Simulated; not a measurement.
# MgB2: a listed cell, distorted in several ways, part 2 of 2

A set of self-consistent runs on MgB2 under random distortions, further strains and shifts, swapped elements, distortions that keep the symmetry, to map its energy surface near the listed cell.

DFT PBE, scalar-relativistic, plane waves, PAW. The steps go on from the part before.

## Step 6: One element swapped, cell strained: Mg → Be

input.yaml

```yaml
crystal:
  lattice:
    - [2.8013040406, 0.0, 0.0]
    - [-1.4006520204, 2.4260004629, 0.0]
    - [0.0, 0.0, 3.19902492]
  atoms:
    - { symbol: Be, position: [0.0, 0.0, 0.0] }
    - { symbol: B, position: [0.3333333333, 0.6666666667, 0.5] }
    - { symbol: B, position: [0.6666666667, 0.3333333333, 0.5] }
basis:
  ecutwfc: 420
kpoints:
  mp_grid: { grid: [18, 18, 14] }
hamiltonian:
  xc: pbe
scf:
  occupations: { method: gaussian, width: 0.1 }
output:
  forces: true
  stress: true
  eigenvalues: true
```

On the command line:

```
dft run input.yaml --threads 1 --pin off --max-ram 1331MiB --backend cpu --events-out ev --progress --plain --runs-dir out
```

Standard output, cut to the lines that bear on the results:

```text
Warning: RAYON_NUM_THREADS=1 ignored (pool sized by the plan → 1); use --threads N
[...]
Pseudopotentials: kind: paw
Pseudopotential: Be, paw, valence charge 2, recommended cutoff 420 eV (normal), Be.paw
Pseudopotential: B, paw, valence charge 3, recommended cutoff 420 eV (normal), B.paw
Functional definition: PBE
[...]
Crystal: 3 atoms, lattice volume = 21.740 Å³
Basis set: ecut = 420 eV, 431 PW (Γ), exchange–correlation on 40×40×48 points (8 copies of the dense FFT grid, shifted against one another)
Bands: 8, of which v1, the nominal top of the filled ones, is band 4 counted from 1 (3 counted from 0)
Symmetry: 24 space group operations
Space group: P6/mmm (ITA 191), of the structure as read, at distance tolerance 2.8e-5 Å
k-points: 296 of 4536
[...]
SCF iter   1: F=—  HF=-403.858410 eV  |F-HF|=—  |Δ(HF+E_count)|=         —  Δρ=3.64e-3  dr2=2.85e-3  ethr=1.77e-3  ⟨swp⟩=5.2  Hψ=17948  notcnv=0
[...]
the search or the solves at the SCF's close seem to have found levels that the self-consistency loop had missed (the run counts 1). By its estimate they hold under 1e-12 electrons; where the run keeps them, the occupations were computed again with them
[...]
SCF converged after 6 iterations
Free energy (F): -403.857735 eV
[...]
E sigma→0 (E₀):  -403.856383 eV
Entropy (-TS):   -0.002705 eV (-0.902 meV/atom)
Fermi energy:    9.188641 eV
[...]
--- Forces (eV/Å), atoms counted from 1 ---
  atom   1  Be     0.00000000    -0.00000000     0.00000000
  atom   2  B     -0.00000000    -0.00000000     0.00000000
  atom   3  B      0.00000000     0.00000000     0.00000000
[...]
--- Stress (GPa, compression-positive) ---
       30.921553       0.000000       0.000000
        0.000000      30.921553       0.000000
        0.000000       0.000000     -28.118891
  P = ⅓ Tr σ = 11.2414 GPa (112.414 kbar)
--- Band table (eV; the first three rows and the last of 296) ---
  k-point 0: bands = ["-5.0847", "4.8971", "10.0026", "10.0026", "11.4162", "14.9330", "14.9330", "21.4772"]
[...]
```

It took 3.4 s on 1 thread of an x86-64 CPU, shared host; peak memory 0.39 GiB.

## Step 7: A change within the space group

What differs from the listed cell: strain xx, yy, zz, yz, xz, xy = -5.9, -5.9, +0.1, +0.0, +0.0, +0.0 %.

input.yaml

```yaml
crystal:
  lattice:
    - [2.9021527137, 0.0, 0.0]
    - [-1.4510763569, 2.5133379758, 0.0]
    - [0.0, 0.0, 3.52557179]
  atoms:
    - { symbol: Mg, position: [0.0, 0.0, 0.0] }
    - { symbol: B, position: [0.3333333333, 0.6666666667, 0.5] }
    - { symbol: B, position: [0.6666666667, 0.3333333333, 0.5] }
basis:
  ecutwfc: 420
kpoints:
  mp_grid: { grid: [15, 15, 12] }
hamiltonian:
  xc: pbe
scf:
  occupations: { method: gaussian, width: 0.1 }
output:
  forces: true
  stress: true
  eigenvalues: true
  populations: true
```

On the command line:

```
dft run input.yaml --threads 1 --pin off --max-ram 1331MiB --backend cpu --events-out ev --progress --plain --runs-dir out
```

Standard output, cut to the lines that bear on the results:

```text
Warning: RAYON_NUM_THREADS=1 ignored (pool sized by the plan → 1); use --threads N
[...]
Pseudopotentials: kind: paw
Pseudopotential: Mg, paw, valence charge 10, recommended cutoff 420 eV (normal), Mg.paw
Pseudopotential: B, paw, valence charge 3, recommended cutoff 420 eV (normal), B.paw
Functional definition: PBE
[...]
Crystal: 3 atoms, lattice volume = 25.716 Å³
Basis set: ecut = 420 eV, 515 PW (Γ), exchange–correlation on 40×40×48 points (8 copies of the dense FFT grid, shifted against one another)
Bands: 12, of which v1, the nominal top of the filled ones, is band 8 counted from 1 (7 counted from 0)
Symmetry: 24 space group operations
Space group: P6/mmm (ITA 191), of the structure as read, at distance tolerance 3.0e-5 Å
k-points: 189 of 2700
[...]
SCF iter   1: F=—  HF=-2235.708943 eV  |F-HF|=—  |Δ(HF+E_count)|=         —  Δρ=2.07e-3  dr2=1.51e-3  ethr=1.77e-3  ⟨swp⟩=5.0  Hψ=12344  notcnv=0
[...]
SCF converged after 6 iterations
Free energy (F): -2235.709069 eV
[...]
E sigma→0 (E₀):  -2235.707310 eV
Entropy (-TS):   -0.003519 eV (-1.173 meV/atom)
Fermi energy:    10.758688 eV
[...]
--- Forces (eV/Å), atoms counted from 1 ---
  atom   1  Mg    -0.00000000    -0.00000000     0.00000000
  atom   2  B      0.00000000    -0.00000000     0.00000000
  atom   3  B      0.00000000     0.00000000     0.00000000
[...]
--- Stress (GPa, compression-positive) ---
       35.490408      -0.000000       0.000000
       -0.000000      35.490408       0.000000
        0.000000       0.000000       3.964726
  P = ⅓ Tr σ = 24.9818 GPa (249.818 kbar)
--- Band table (eV; the first three rows and the last of 189) ---
  k-point 0: bands = ["-64.4217", "-31.1598", "-31.1598", "-31.1441", "-2.5398", "6.8155", "11.4545", "11.4545", "11.5815", "18.1918", "18.1918", "21.1526"]
[...]
--- Löwdin populations: 3 sites ---
  site symbol       q [e]
     0     Mg      8.3305
     1      B      3.7953
     2      B      3.7953
  spilling = 0.004929 (of n_electrons = 16.000000)
```

It took 2.7 s on 1 thread of an x86-64 CPU, shared host; peak memory 0.38 GiB.

By site:

```
atom  Löwdin electrons
 Mg1              8.33
  B2              3.80
  B3              3.80
```

## Step 8: Substitution of an element, cell strained: Mg → Ba, first probe

The change: Ba takes all sites of Mg, and lengths are scaled by 1.144 as a first guess of the size; strain xx, yy, zz, yz, xz, xy = +3.9, +3.9, +3.9, +0.0, +0.0, +0.0 %.

input.yaml

```yaml
crystal:
  lattice:
    - [3.6652855643, 0.0, 0.0]
    - [-1.8326427822, 3.1742304109, 0.0]
    - [0.0, 0.0, 4.1856719903]
  atoms:
    - { symbol: Ba, position: [0.0, 0.0, 0.0] }
    - { symbol: B, position: [0.3333333333, 0.6666666667, 0.5] }
    - { symbol: B, position: [0.6666666667, 0.3333333333, 0.5] }
basis:
  ecutwfc: 420
kpoints:
  mp_grid: { grid: [6, 6, 4] }
hamiltonian:
  xc: pbe
scf:
  occupations: { method: gaussian, width: 0.1 }
output:
  forces: true
  stress: true
  eigenvalues: true
```

On the command line:

```
dft run input.yaml --threads 1 --pin off --max-ram 1331MiB --backend cpu --events-out ev --progress --plain --runs-dir out
```

Standard output, cut to the lines that bear on the results:

```text
Warning: RAYON_NUM_THREADS=1 ignored (pool sized by the plan → 1); use --threads N
[...]
Pseudopotentials: kind: paw
Pseudopotential: Ba, paw, valence charge 10, recommended cutoff 420 eV (normal), Ba.paw
Pseudopotential: B, paw, valence charge 3, recommended cutoff 420 eV (normal), B.paw
Functional definition: PBE
[...]
Crystal: 3 atoms, lattice volume = 48.698 Å³
Basis set: ecut = 420 eV, 949 PW (Γ), exchange–correlation on 50×50×60 points (8 copies of the dense FFT grid, shifted against one another)
Bands: 12, of which v1, the nominal top of the filled ones, is band 8 counted from 1 (7 counted from 0)
Symmetry: 24 space group operations
Space group: P6/mmm (ITA 191), of the structure as read, at distance tolerance 3.7e-5 Å
k-points: 21 of 144
[...]
SCF iter   1: F=—  HF=-6259.375677 eV  |F-HF|=—  |Δ(HF+E_count)|=         —  Δρ=3.38e-3  dr2=6.22e-3  ethr=1.77e-3  ⟨swp⟩=6.6  Hψ=1792  notcnv=0
[...]
SCF iter   6: F=-6259.374686 eV  HF=-6259.374686 eV  |F-HF|=1.70e-10  |Δ(HF+E_count)|=   2.34e-8  Δρ=1.18e-6  dr2=7.52e-10  ethr=8.81e-11  ⟨swp⟩=2.5  Hψ=920  notcnv=0
[...]
SCF converged after 6 iterations
Free energy (F): -6259.374686 eV
[...]
E sigma→0 (E₀):  -6259.370088 eV
Entropy (-TS):   -0.009195 eV (-3.065 meV/atom)
Fermi energy:    10.316424 eV
[...]
--- Forces (eV/Å), atoms counted from 1 ---
  atom   1  Ba     0.00000000     0.00000000     0.00000000
  atom   2  B      0.00000000    -0.00000000     0.00000000
  atom   3  B     -0.00000000     0.00000000     0.00000000
[...]
--- Stress (GPa, compression-positive) ---
       -9.059340      -0.000000       0.000000
        0.000000      -9.059340       0.000000
        0.000000       0.000000      20.358019
  P = ⅓ Tr σ = 0.7464 GPa (7.464 kbar)
--- Band table (eV; the first three rows and the last of 21) ---
  k-point 0: bands = ["-16.5105", "-1.8545", "-0.9156", "-0.9156", "1.4298", "9.6079", "9.6079", "10.4627", "10.9281", "12.3355", "15.1616", "15.1616"]
[...]
```

Wall time 1 s (1 thread of an x86-64 CPU, shared host); peak memory 0.35 GiB.

## Step 9: Substitution of an element, cell strained: Mg → Ba

Changes to input.yaml since step 8:

```diff
@@ -12,3 +12,3 @@
 kpoints:
-  mp_grid: { grid: [6, 6, 4] }
+  mp_grid: { grid: [15, 15, 10] }
 hamiltonian:
@@ -21 +21,2 @@
   eigenvalues: true
+  populations: true
```

On the command line:

```
dft run input.yaml --threads 1 --pin off --max-ram 1331MiB --backend cpu --events-out ev --progress --plain --runs-dir out
```

Standard output, cut to the lines that bear on the results:

```text
Warning: RAYON_NUM_THREADS=1 ignored (pool sized by the plan → 1); use --threads N
[...]
Pseudopotentials: kind: paw
Pseudopotential: Ba, paw, valence charge 10, recommended cutoff 420 eV (normal), Ba.paw
Pseudopotential: B, paw, valence charge 3, recommended cutoff 420 eV (normal), B.paw
Functional definition: PBE
[...]
Crystal: 3 atoms, lattice volume = 48.698 Å³
Basis set: ecut = 420 eV, 949 PW (Γ), exchange–correlation on 50×50×60 points (8 copies of the dense FFT grid, shifted against one another)
Bands: 12, of which v1, the nominal top of the filled ones, is band 8 counted from 1 (7 counted from 0)
Symmetry: 24 space group operations
Space group: P6/mmm (ITA 191), of the structure as read, at distance tolerance 3.7e-5 Å
k-points: 162 of 2250
[...]
SCF iter   1: F=—  HF=-6259.429782 eV  |F-HF|=—  |Δ(HF+E_count)|=         —  Δρ=3.56e-3  dr2=3.80e-3  ethr=1.77e-3  ⟨swp⟩=6.9  Hψ=14283  notcnv=0
[...]
SCF converged after 7 iterations
Free energy (F): -6259.429871 eV
[...]
E sigma→0 (E₀):  -6259.427202 eV
Entropy (-TS):   -0.005337 eV (-1.779 meV/atom)
Fermi energy:    10.377285 eV
[...]
--- Forces (eV/Å), atoms counted from 1 ---
  atom   1  Ba     0.00000000     0.00000000     0.00000000
  atom   2  B      0.00000000    -0.00000000     0.00000000
  atom   3  B      0.00000000     0.00000000     0.00000000
[...]
--- Stress (GPa, compression-positive) ---
       -9.783731       0.000000       0.000000
       -0.000000      -9.783731       0.000000
        0.000000       0.000000      18.871758
  P = ⅓ Tr σ = -0.2319 GPa (-2.319 kbar)
--- Band table (eV; the first three rows and the last of 162) ---
  k-point 0: bands = ["-16.5011", "-1.8515", "-0.9015", "-0.9015", "1.4015", "9.5816", "9.5816", "10.4462", "10.9364", "12.3152", "15.1338", "15.1338"]
[...]
--- Löwdin populations: 3 sites ---
  site symbol       q [e]
     0     Ba      8.1500
     1      B      3.7520
     2      B      3.7520
  spilling = 0.021632 (of n_electrons = 16.000000)
```

It took 5.6 s on 1 thread of an x86-64 CPU, shared host; peak memory 0.43 GiB.

Site by site:

```
atom  Löwdin electrons
 Ba1              8.15
  B2              3.75
  B3              3.75
```

The Löwdin counts miss 0.35 of the 16 electrons, which the atomic orbitals do not span, so they are no charges.

## Step 10: Results

This closing draws on all 2 parts.

| step | case | energy (meV/atom) | pressure (GPa) | largest force (eV/Å) | gap on the mesh (eV) |
| --- | --- | --- | --- | --- | --- |
| 2 | a random distortion, cell strained | +0.0 | 23.7 | 3.26 | 0.00 |
| 3 | a distortion of lower symmetry | -129.3* | -4.5 | 0.66 | 0.00 |
| 4 | a change within the space group | -41.0* | 21.0 | 0.00 | 0.00 |
| 6 | one element swapped, cell strained: Mg → Be | n/a | 11.2 | 0.00 | 0.00 |
| 7 | a change within the space group | -47.2* | 25.0 | 0.00 | 0.00 |
| 9 | substitution of an element, cell strained: Mg → Ba | n/a | -0.2 | 0.00 | 0.00 |

Energies are counted from step 2, with the smearing taken to zero; a star marks another k mesh, which can shift energies by itself, so starred rows don't rank against the others. Other atoms or functionals have another zero of energy (n/a). A gap of 0.00 means none on the mesh at this level.

**Reading.** Among the distorted cells of the listed formula and level the largest force, 3.26 eV/Å, acts on B3 in step 2. The pressure is 25.0 GPa in the smallest cell and -4.5 GPa in the largest; between them shape and moved atoms count too. The distorted cells of the listed formula and level show no gap on the mesh.
